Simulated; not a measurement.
# Hf3N4: a trial structure relaxed, part 3 of 3

Where does Hf3N4 go from the start given, structure reported for this formula (I-43d, No. 220)?

DFT PBE, scalar-relativistic, plane waves, PAW. Earlier steps stand in the parts before.

## (4) Full relaxation

The input, input.yaml:

```yaml
crystal:
  lattice:
    - [-3.3668091302, 3.3668091302, 3.3668091302]
    - [3.3668091302, -3.3668091302, 3.3668091302]
    - [3.3668091302, 3.3668091302, -3.3668091302]
  atoms:
    - { symbol: Hf, position: [0.25, 0.625, 0.375] }
    - { symbol: Hf, position: [0.375, 0.25, 0.625] }
    - { symbol: Hf, position: [0.75, 0.875, 0.125] }
    - { symbol: Hf, position: [0.125, 0.75, 0.875] }
    - { symbol: Hf, position: [0.625, 0.375, 0.25] }
    - { symbol: Hf, position: [0.875, 0.125, 0.75] }
    - { symbol: "N", position: [0.133090491, 0.133090491, 0.133090491] }
    - { symbol: "N", position: [0.866909509, 0.5, 0.0] }
    - { symbol: "N", position: [0.5, 0.0, 0.366909509] }
    - { symbol: "N", position: [0.0, 0.866909509, 0.5] }
    - { symbol: "N", position: [0.366909509, 0.5, 0.0] }
    - { symbol: "N", position: [0.633090491, 0.633090491, 0.633090491] }
    - { symbol: "N", position: [0.0, 0.366909509, 0.5] }
    - { symbol: "N", position: [0.5, 0.0, 0.866909509] }
basis:
  ecutwfc: 420
kpoints:
  mp_grid: { grid: [6, 6, 6] }
hamiltonian:
  xc: pbe
scf:
  occupations: { method: gaussian, width: 0.02 }
output:
  forces: true
  stress: true
  eigenvalues: true
relax:
  adjacent_minimum: "off"
  f_tol: 0.01
  max_steps: 80
  cell: { stress_tol: 0.05 }
```

Run with:

```bash
$ dft run input.yaml --threads 1 --pin off --max-ram 2560MiB --backend cpu --events-out ev --progress --plain --runs-dir out
```

The log of the run:

```text
Warning: RAYON_NUM_THREADS=1 ignored (pool sized by the plan → 1); use --threads N
Engine: dft, x86_64-unknown-linux-gnu
Pseudopotentials: kind: paw
Pseudopotential: Hf, paw, valence charge 26, recommended cutoff 420 eV (normal), Hf.paw
Pseudopotential: N, paw, valence charge 5, recommended cutoff 420 eV (normal), N.paw
Functional definition: PBE
  parameter kappa = 0.804
  parameter beta = 0.06672455060314922
  exchange = pbe_x(kappa = kappa, mu = beta*pi^2/3)
  correlation = pbe_c(beta = beta)
Crystal: 14 atoms, lattice volume = 152.657 Å³
Basis set: ecut = 420 eV, 3043 PW (Γ), exchange–correlation on 80×80×80 points (8 copies of the dense FFT grid, shifted against one another)
Bands: 118, of which v1, the nominal top of the filled ones, is band 98 counted from 1 (97 counted from 0)
Symmetry: 24 space group operations
Space group: I-43d (ITA 220), of the structure as read, at distance tolerance 5.3e-5 Å
k-points: 16 of 216 (time reversal used)
Non-local potential: Hf, projectors of the file, l = 0: 3, l = 1: 2, l = 2: 2, l = 3: 3
Non-local potential: N, projectors of the file, l = 0: 2, l = 1: 2, l = 2: 1
PAW form: soft (Blöchl's): semilocal exchange-correlation on the pseudo side does not see the compensation charge
PAW one-centre angular grid: Hf, 590 points (default); XC on 64 Gauss nodes
PAW one-centre angular grid: N, 110 points (default); XC on 64 Gauss nodes
Initial density: superposition of atomic densities (neutral atoms: chi_scale 0, normalization atom), corrected by the library's trained network
Initial wavefunctions: pseudopotential atomic-orbital guess
Functional: x = pbe(κ = 0.804, μ = 0.2195149727645171), c = pbe(β = 0.06672455060314922)
SCF iter   1: F=—  HF=-97421.356034 eV  |F-HF|=—  |Δ(HF+E_count)|=         —  Δρ=3.24e-3  dr2=5.53e-3  ethr=1.77e-3  ⟨swp⟩=5.9  Hψ=5565  notcnv=0  defer=22
preconditioner: auto → Resta (q_TF=auto, 2.844 Å⁻¹)  ε∞=6.3  [insulator: Δε(μ)=1.044 eV  Ē_g=17.744 eV  σ=0.020 eV  W_gap=1.00  n_scr=54 (ndim 8)  ℏωp=40.8 eV  f_vac=0.000  D(μ)=0.00/eV (n_scr^D=0)  ε∞_Penn≈6.3]
SCF iter   2: F=—  HF=-97421.357008 eV  |F-HF|=—  |Δ(HF+E_count)|=   9.74e-4  Δρ=1.84e-3  dr2=1.77e-3  ethr=2.82e-6  ⟨swp⟩=2.1  Hψ=3485  notcnv=0  defer=184
SCF iter   3: F=—  HF=-97421.358242 eV  |F-HF|=—  |Δ(HF+E_count)|=   1.23e-3  Δρ=5.64e-4  dr2=4.08e-4  ethr=9.04e-7  ⟨swp⟩=2.0  Hψ=3082  notcnv=0  defer=184
SCF iter   4: F=—  HF=-97421.358208 eV  |F-HF|=—  |Δ(HF+E_count)|=   3.35e-5  Δρ=1.39e-4  dr2=1.82e-5  ethr=2.08e-7  ⟨swp⟩=2.0  Hψ=2838  notcnv=0  defer=184
SCF iter   5: F=—  HF=-97421.358247 eV  |F-HF|=—  |Δ(HF+E_count)|=   3.88e-5  Δρ=3.63e-5  dr2=1.26e-6  ethr=9.31e-9  ⟨swp⟩=2.0  Hψ=3222  notcnv=0  defer=184
SCF iter   6: F=—  HF=-97421.358246 eV  |F-HF|=—  |Δ(HF+E_count)|=   1.39e-6  Δρ=2.01e-5  dr2=5.42e-7  ethr=6.41e-10  ⟨swp⟩=2.1  Hψ=3223  notcnv=0  defer=184
SCF iter   7: F=-97421.358246 eV  HF=-97421.358246 eV  |F-HF|=9.09e-9  |Δ(HF+E_count)|=   1.84e-8  Δρ=5.48e-6  dr2=3.90e-8  ethr=5.10e-11  ⟨swp⟩=7.2  Hψ=8246  notcnv=0
SCF 1 converged in 7 iterations: F = -97421.358246 eV  dr2 = 3.90e-8
relax step   1: F+E_penalty+E_count = -97421.35824555 eV  Δ(F+E_penalty+E_count) = +0.000e0 eV  max|allowed force component| = 3.378e-4 eV/Å  Δτ_max = 0.0000 Å  P = +0.057 GPa  Ω = 152.657 Å³  (7 SCF iters, dr2 threshold 1.00e-7 eV, accepted)
Crystal: 14 atoms, lattice volume = 152.714 Å³
Initial density: handed on by an earlier stage of this run
Initial wavefunctions: those handed on with the density
iter 1 solved again at ethr=1.96e-9 eV; its pass at ethr=3.10e-3 eV (dr2=3.85e-6 eV) is discarded
SCF iter   1: F=—  HF=-97421.358051 eV  |F-HF|=—  |Δ(HF+E_count)|=         —  Δρ=5.31e-5  dr2=3.59e-6  ethr=1.96e-9  ⟨swp⟩=2.0  Hψ=6887  notcnv=0
preconditioner: auto → Resta (q_TF=auto, 2.844 Å⁻¹)  ε∞=6.3  [insulator: Δε(μ)=1.037 eV  Ē_g=17.745 eV  σ=0.020 eV  W_gap=1.00  n_scr=54 (ndim 8)  ℏωp=40.8 eV  f_vac=0.000  D(μ)=0.00/eV (n_scr^D=0)  ε∞_Penn≈6.3]
SCF iter   2: F=—  HF=-97421.358050 eV  |F-HF|=—  |Δ(HF+E_count)|=   6.22e-7  Δρ=1.80e-5  dr2=3.19e-7  ethr=1.83e-9  ⟨swp⟩=2.0  Hψ=3072  notcnv=0
SCF iter   3: F=—  HF=-97421.358050 eV  |F-HF|=—  |Δ(HF+E_count)|=   9.23e-9  Δρ=1.07e-5  dr2=1.15e-7  ethr=1.63e-10  ⟨swp⟩=2.0  Hψ=2555  notcnv=0
SCF iter   4: F=—  HF=-97421.358050 eV  |F-HF|=—  |Δ(HF+E_count)|=   1.26e-8  Δρ=3.10e-6  dr2=1.06e-8  ethr=5.89e-11  ⟨swp⟩=2.0  Hψ=3434  notcnv=0
SCF iter   5: F=-97421.358050 eV  HF=-97421.358050 eV  |F-HF|=4.37e-10  |Δ(HF+E_count)|=   1.72e-8  Δρ=8.65e-7  dr2=5.11e-10  ethr=4.20e-12  ⟨swp⟩=6.2  Hψ=7850  notcnv=0
SCF 2 converged in 5 iterations: F = -97421.358050 eV  dr2 = 5.11e-10
relax step   2: F+E_penalty+E_count = -97421.35804988 eV  Δ(F+E_penalty+E_count) = +1.957e-4 eV  max|allowed force component| = 1.110e-3 eV/Å  Δτ_max = 0.0002 Å  P = -0.036 GPa  Ω = 152.714 Å³  energy of the carried Pulay correction = -2.014e-4 eV  (5 SCF iters, dr2 threshold 8.24e-9 eV, accepted)
Initial wavefunctions: pseudopotential atomic-orbital guess (no wavefunctions were taken with the density)
iter 1 solved again at ethr=4.78e-8 eV; its pass at ethr=3.10e-3 eV (dr2=9.37e-5 eV) is discarded
SCF iter   1: F=—  HF=-97421.358221 eV  |F-HF|=—  |Δ(HF+E_count)|=         —  Δρ=2.69e-6  dr2=2.02e-9  ethr=4.78e-8  ⟨swp⟩=3.2  Hψ=11070  notcnv=0
eigensolver tolerance schedule: the retry pair's looser diagonalisation over-reported the residual by 46392.94 of it (diagonalisation noise at 2.52 of the residual, at the tolerance the schedule requests for it); recorded, not acted on — ethr = c·dr2/N_el stays at c = 1.0e-1
SCF iter   2: F=—  HF=-97421.358240 eV  |F-HF|=—  |Δ(HF+E_count)|=   1.91e-5  Δρ=1.33e-6  dr2=7.96e-10  ethr=1.03e-12  ⟨swp⟩=3.8  Hψ=5514  notcnv=0
SCF iter   3: F=—  HF=-97421.358240 eV  |F-HF|=—  |Δ(HF+E_count)|=   1.14e-9  Δρ=5.15e-7  dr2=1.01e-10  ethr=1.00e-12  ⟨swp⟩=3.0  Hψ=8157  notcnv=0
SCF iter   4: F=-97421.358240 eV  HF=-97421.358240 eV  |F-HF|=5.82e-11  |Δ(HF+E_count)|=  1.89e-10  Δρ=1.55e-7  dr2=2.00e-11  ethr=1.00e-12  ⟨swp⟩=3.5  Hψ=5385  notcnv=0
SCF 3 converged in 4 iterations: F = -97421.358240 eV  dr2 = 2.00e-11
relax step   3: F+E_penalty+E_count = -97421.35824011 eV  Δ(F+E_penalty+E_count) = -1.902e-4 eV  max|allowed force component| = 1.113e-3 eV/Å  Δτ_max = 0.0000 Å  P = -0.035 GPa  Ω = 152.714 Å³  stress off target by 3.46e-2 GPa  SCF on the basis re-selected at this cell (its energy is not comparable with the rows above)  (4 SCF iters)
basis re-selected at this cell: Δ(F+E_penalty+E_count) = -1.902e-4 eV, ΔP = +0.002 GPa vs the last step (what re-selecting the basis moved, of the pressure what is left beyond the Pulay correction that the steps carried, after the strain that the cell walked since its last selection, with what the two solves' SCF thresholds leave and, on support functions, any second-order correction that the steps lacked; it is no measure of the basis error at this ecutwfc). This SCF's stress stands 3.46e-2 GPa from its target on what of the cell is left free (relax.cell.stress_tol is 5.00e-2 GPa) and its largest allowed force component is 1.11e-3 eV/Å (relax.f_tol is 1.00e-2 eV/Å): within both
SCF converged after 4 iterations
Free energy (F): -97421.358240 eV
Harris-Foulkes:  -97421.358240 eV  (|F-HF|=5.82e-11)
Internal energy: -97421.358240 eV  (E = F + TS)
E sigma→0 (E₀):  -97421.358240 eV
Fermi energy:    21.435105 eV
--- Per-component energies (eV) ---
  E_band       = 926.885456
  E_kinetic    = 3580.278073
  E_local      = -29361.173739  (includes V_loc(G=0)·N_el)
  E_nonlocal   = -7097.419661
  E_hartree    = 13813.785344
  E_xc         = -2286.741389
  E_vxc        = -2216.842639  (∫ρ·V_xc dr)
  E_paw        = -42579.711361  (= ΣΔE_a)
  E_vpaw       = 8394.472705  (= ΣTr[D̂ρ^β])
  E_aug_tail   = 0.000763  (compensation charges beyond the density's cutoff)
  E_ewald      = -33490.376269
  E_smearing   = -0.000000  (= −TS)
  E_closure    = 0.000000  (closes the sum)
  Σ components = -97421.358240   (vs F -97421.358240, Δ=0.00e0)
--- Forces (eV/Å), atoms counted from 1 ---
  atom   1  Hf     0.00000000    -0.00000000     0.00000000
  atom   2  Hf    -0.00000000     0.00000000    -0.00000000
  atom   3  Hf     0.00000000    -0.00000000     0.00000000
  atom   4  Hf    -0.00000000     0.00000000    -0.00000000
  atom   5  Hf    -0.00000000    -0.00000000    -0.00000000
  atom   6  Hf    -0.00000000     0.00000000     0.00000000
  atom   7  N     -0.00111324    -0.00111324    -0.00111324
  atom   8  N     -0.00111324     0.00111324     0.00111324
  atom   9  N      0.00111324     0.00111324    -0.00111324
  atom  10  N      0.00111324    -0.00111324     0.00111324
  atom  11  N     -0.00111324     0.00111324     0.00111324
  atom  12  N     -0.00111324    -0.00111324    -0.00111324
  atom  13  N      0.00111324    -0.00111324     0.00111324
  atom  14  N      0.00111324     0.00111324    -0.00111324
  max |Σ_I F_I| component: 7.61e-17 eV/Å
--- Stress (GPa, compression-positive) ---
       -0.034556      -0.000000       0.000000
        0.000000      -0.034556      -0.000000
        0.000000       0.000000      -0.034556
  P = ⅓ Tr σ = -0.0346 GPa (-0.346 kbar)
--- Band table (eV; the first three rows and the last of 16) ---
  k-point 0: bands = ["-40.7141", "-40.6625", "-40.6625", "-40.6625", "-40.6432", "-40.6432", "-9.7959", "-9.7959", "-9.7959", "-9.7093", "-9.7093", "-9.7093", "-9.7002", "-9.3428", "-9.3428", "-9.3428", "-9.3406", "-9.3406", "-9.1457", "-9.1457", "-9.1457", "-9.1190", "-9.1190", "-9.1190", "4.9765", "6.5307", "7.7596", "7.7596", "7.7596", "7.7926", "7.7926", "7.7926", "9.3844", "9.3937", "9.3937", "9.3937", "9.3986", "9.3986", "9.4004", "9.4004", "9.4004", "9.4010", "9.4010", "9.4010", "9.4104", "9.4141", "9.4141", "9.4141", "9.4143", "9.4143", "9.4143", "9.4233", "9.4233", "9.4364", "9.4364", "9.4380", "9.4380", "9.4380", "9.4559", "9.4559", "9.4559", "9.4563", "9.4563", "9.4563", "9.4603", "9.4683", "9.4683", "9.4683", "9.5435", "9.5435", "9.5435", "9.6159", "9.6159", "9.6159", "14.6622", "14.6622", "14.6622", "14.7213", "14.7213", "16.0515", "16.0515", "16.2154", "17.5567", "17.5567", "17.5567", "18.1592", "18.1592", "18.1592", "18.3558", "19.2492", "19.2492", "19.2492", "19.5790", "19.5790", "19.5790", "20.9165", "20.9165", "20.9165", "21.9536", "21.9536", "22.6533", "22.6533", "22.6533", "24.6920", "24.6920", "24.6920", "25.9647", "25.9647", "25.9647", "26.4441", "26.4441", "26.4441", "26.4918", "26.5594", "26.5594", "26.5594", "26.9190", "26.9190"]
  k-point 1: bands = ["-40.7102", "-40.6647", "-40.6630", "-40.6628", "-40.6443", "-40.6433", "-9.8167", "-9.8087", "-9.7744", "-9.7535", "-9.6612", "-9.6555", "-9.6266", "-9.4435", "-9.3955", "-9.3411", "-9.2823", "-9.2501", "-9.2047", "-9.1718", "-9.1685", "-9.1354", "-9.1221", "-9.1163", "5.1668", "6.5963", "7.6125", "7.6791", "7.7095", "7.7238", "7.7591", "7.7664", "9.3861", "9.3903", "9.3908", "9.3916", "9.3933", "9.3973", "9.3975", "9.3983", "9.3998", "9.4038", "9.4049", "9.4057", "9.4087", "9.4093", "9.4111", "9.4134", "9.4176", "9.4200", "9.4229", "9.4276", "9.4280", "9.4334", "9.4341", "9.4373", "9.4395", "9.4405", "9.4534", "9.4540", "9.4552", "9.4555", "9.4583", "9.4585", "9.4596", "9.4653", "9.4671", "9.4689", "9.5227", "9.5364", "9.5445", "9.5916", "9.6008", "9.6020", "14.3603", "14.6022", "14.9454", "15.1654", "15.3173", "16.1209", "16.1783", "16.2634", "17.4117", "17.4400", "17.5842", "18.1242", "18.1345", "18.1622", "18.2047", "19.0751", "19.0763", "19.1469", "19.2443", "19.2929", "19.5589", "20.3491", "20.6403", "20.8105", "22.3168", "22.3924", "22.9406", "22.9705", "23.0790", "24.3855", "24.5352", "24.5872", "25.8014", "25.8449", "25.9053", "26.3175", "26.4274", "26.6910", "26.7549", "26.8230", "26.8909", "26.8916", "27.0185", "27.1844"]
  k-point 2: bands = ["-40.6996", "-40.6725", "-40.6637", "-40.6635", "-40.6453", "-40.6438", "-9.8218", "-9.8215", "-9.7378", "-9.7109", "-9.6570", "-9.5740", "-9.5139", "-9.4898", "-9.4230", "-9.3603", "-9.3307", "-9.2421", "-9.2229", "-9.2215", "-9.2102", "-9.1561", "-9.1290", "-9.1221", "5.6847", "6.7530", "7.1758", "7.4408", "7.6078", "7.6123", "7.7043", "7.7197", "9.3867", "9.3883", "9.3884", "9.3893", "9.3918", "9.3918", "9.3972", "9.3991", "9.4010", "9.4016", "9.4042", "9.4061", "9.4085", "9.4128", "9.4129", "9.4158", "9.4205", "9.4221", "9.4229", "9.4271", "9.4311", "9.4323", "9.4374", "9.4409", "9.4434", "9.4456", "9.4492", "9.4522", "9.4538", "9.4539", "9.4574", "9.4592", "9.4593", "9.4603", "9.4625", "9.4746", "9.4813", "9.5172", "9.5457", "9.5621", "9.5763", "9.5771", "14.5106", "14.8909", "15.5384", "15.7016", "15.7201", "16.3762", "16.5276", "16.5629", "17.0353", "17.0820", "17.3665", "17.9158", "17.9987", "18.1820", "18.2995", "18.5749", "18.7806", "18.8303", "18.8502", "18.8858", "19.4899", "19.7369", "19.9944", "20.4899", "23.0006", "23.1183", "23.2598", "23.5556", "23.7565", "24.2734", "24.6629", "25.0692", "25.5161", "25.7102", "25.8751", "25.9663", "26.4061", "26.4469", "26.5290", "26.6904", "26.8223", "27.1888", "27.2562", "27.3005"]
  k-point 15: bands = ["-40.6648", "-40.6648", "-40.6648", "-40.6648", "-40.6648", "-40.6648", "-9.6558", "-9.6558", "-9.6558", "-9.6558", "-9.6558", "-9.6558", "-9.5665", "-9.5665", "-9.2722", "-9.2722", "-9.2722", "-9.2722", "-9.2722", "-9.2722", "-9.2700", "-9.2700", "-9.2700", "-9.2700", "6.9373", "6.9373", "6.9373", "6.9373", "6.9373", "6.9373", "8.0467", "8.0467", "9.3935", "9.3935", "9.3935", "9.3935", "9.3935", "9.3935", "9.4031", "9.4031", "9.4031", "9.4031", "9.4060", "9.4060", "9.4060", "9.4060", "9.4060", "9.4060", "9.4308", "9.4308", "9.4308", "9.4308", "9.4308", "9.4308", "9.4371", "9.4371", "9.4371", "9.4371", "9.4371", "9.4371", "9.4440", "9.4440", "9.4577", "9.4577", "9.4577", "9.4577", "9.4761", "9.4761", "9.4761", "9.4761", "9.4761", "9.4761", "9.7558", "9.7558", "15.5884", "15.5884", "15.5884", "15.5884", "15.5884", "15.5884", "16.4446", "16.4446", "16.4446", "16.4446", "16.4446", "16.4446", "18.3867", "18.3867", "18.3867", "18.3867", "18.3867", "18.3867", "19.0540", "19.0540", "20.3762", "20.3762", "20.3762", "20.3762", "24.5509", "24.5509", "24.5509", "24.5509", "24.5509", "24.5509", "25.1146", "25.1146", "25.6805", "25.6805", "25.6805", "25.6805", "25.9896", "25.9896", "25.9896", "25.9896", "25.9896", "25.9896", "27.2943", "27.2943"]
--- Relaxed structure (2 steps of the walk, 2 accepted, 1 SCFs on fresh bases) ---
  F+E_penalty+E_count = -97421.35824011 eV   max|allowed force component| = 1.113e-3 eV/Å   (the final SCF, on the basis selected at the relaxed cell)
  cell:  # Å, volume = 152.7139 Å³
    - [-3.3672308766795815, 3.3672308766795815, 3.3672308766795815]
    - [3.3672308766795815, -3.3672308766795815, 3.3672308766795815]
    - [3.3672308766795815, 3.3672308766795815, -3.3672308766795815]
  atoms:
    - { symbol: Hf, position: [0.24999999999999997, 0.6249999999999999, 0.37499999999999994] }
    - { symbol: Hf, position: [0.37499999999999994, 0.24999999999999997, 0.6249999999999999] }
    - { symbol: Hf, position: [0.7499999999999999, 0.8749999999999999, 0.12499999999999999] }
    - { symbol: Hf, position: [0.12499999999999999, 0.7499999999999999, 0.8749999999999999] }
    - { symbol: Hf, position: [0.6249999999999999, 0.37499999999999994, 0.24999999999999997] }
    - { symbol: Hf, position: [0.8749999999999999, 0.12499999999999999, 0.7499999999999999] }
    - { symbol: N, position: [0.13305768742096835, 0.13305768742096835, 0.13305768742096835] }
    - { symbol: N, position: [0.8669423125790314, 0.4999999999999998, 0.0] }
    - { symbol: N, position: [0.49999999999999994, 0.0, 0.3669423125790316] }
    - { symbol: N, position: [0.0, 0.8669423125790314, 0.4999999999999998] }
    - { symbol: N, position: [0.3669423125790316, 0.49999999999999994, 0.0] }
    - { symbol: N, position: [0.6330576874209684, 0.6330576874209684, 0.6330576874209684] }
    - { symbol: N, position: [0.0, 0.3669423125790316, 0.49999999999999994] }
    - { symbol: N, position: [0.4999999999999998, 0.0, 0.8669423125790314] }
```

Wall time 96 s (1 thread of Intel Xeon Platinum 8259CL at 2.50GHz (Skylake/Cascade Lake), shared host); peak memory 0.61 GiB.

The steps of the relaxation:

```csv
step,energy from step 1 (eV/cell),largest force component (eV/Å),pressure (GPa),volume (Å³)
1,0.0000,0.0003,0.06,152.66
2,0.0002,0.0011,-0.04,152.71
3,0.0000,0.0011,-0.03,152.71
```

Step 1 is the start. Step 3 repeats the geometry before it on a plane-wave basis chosen anew for that cell, so its energy need not be comparable with the rows above.

Lengths and angles in the start's conventional setting:

|  | before | after | change |
| --- | --- | --- | --- |
| a (Å) | 6.734 | 6.734 | 0.0 % |
| b (Å) | 6.734 | 6.734 | 0.0 % |
| c (Å) | 6.734 | 6.734 | 0.0 % |
| volume (Å³/atom) | 10.90 | 10.91 | 0.0 % |
| shortest distance (Å) | 2.213 | 2.214 | 0.0 % |
| space group (0.01 Å) | I-43d | I-43d | same |

The run keeps the 24 symmetry operations of the start, so it could not have lowered the symmetry.

## (5) Results

This closing draws on all 3 parts. Changes of volume or cell count from the first structure of part 1.

Formation energies count from the elements, computed with the same settings in runs not shown here.

```
                          quantity                                                                      value
               cell (conventional)  a = 6.734 Å, b = 6.734 Å, c = 6.734 Å, α = 90.00°, β = 90.00°, γ = 90.00°
                       space group                                                            I-43d (No. 220)
                            volume                                                              10.91 Å³/atom
                   gap on the mesh                                                                    1.04 eV
formation energy from the elements                                                             -1.506 eV/atom
```

What this shows: The space group stayed I-43d, and from the first guess the volume went from 10.75 to 10.91 Å³/atom. With -1.51 eV/atom it lies under the elements, which doesn't yet make it stable against other compounds of them. These runs have no spin-orbit coupling; with Hf it would split and shift bands.

The gaps are Kohn-Sham values of a semilocal functional, not quasiparticle or optical gaps. Such gaps usually fall short of the measured ones.
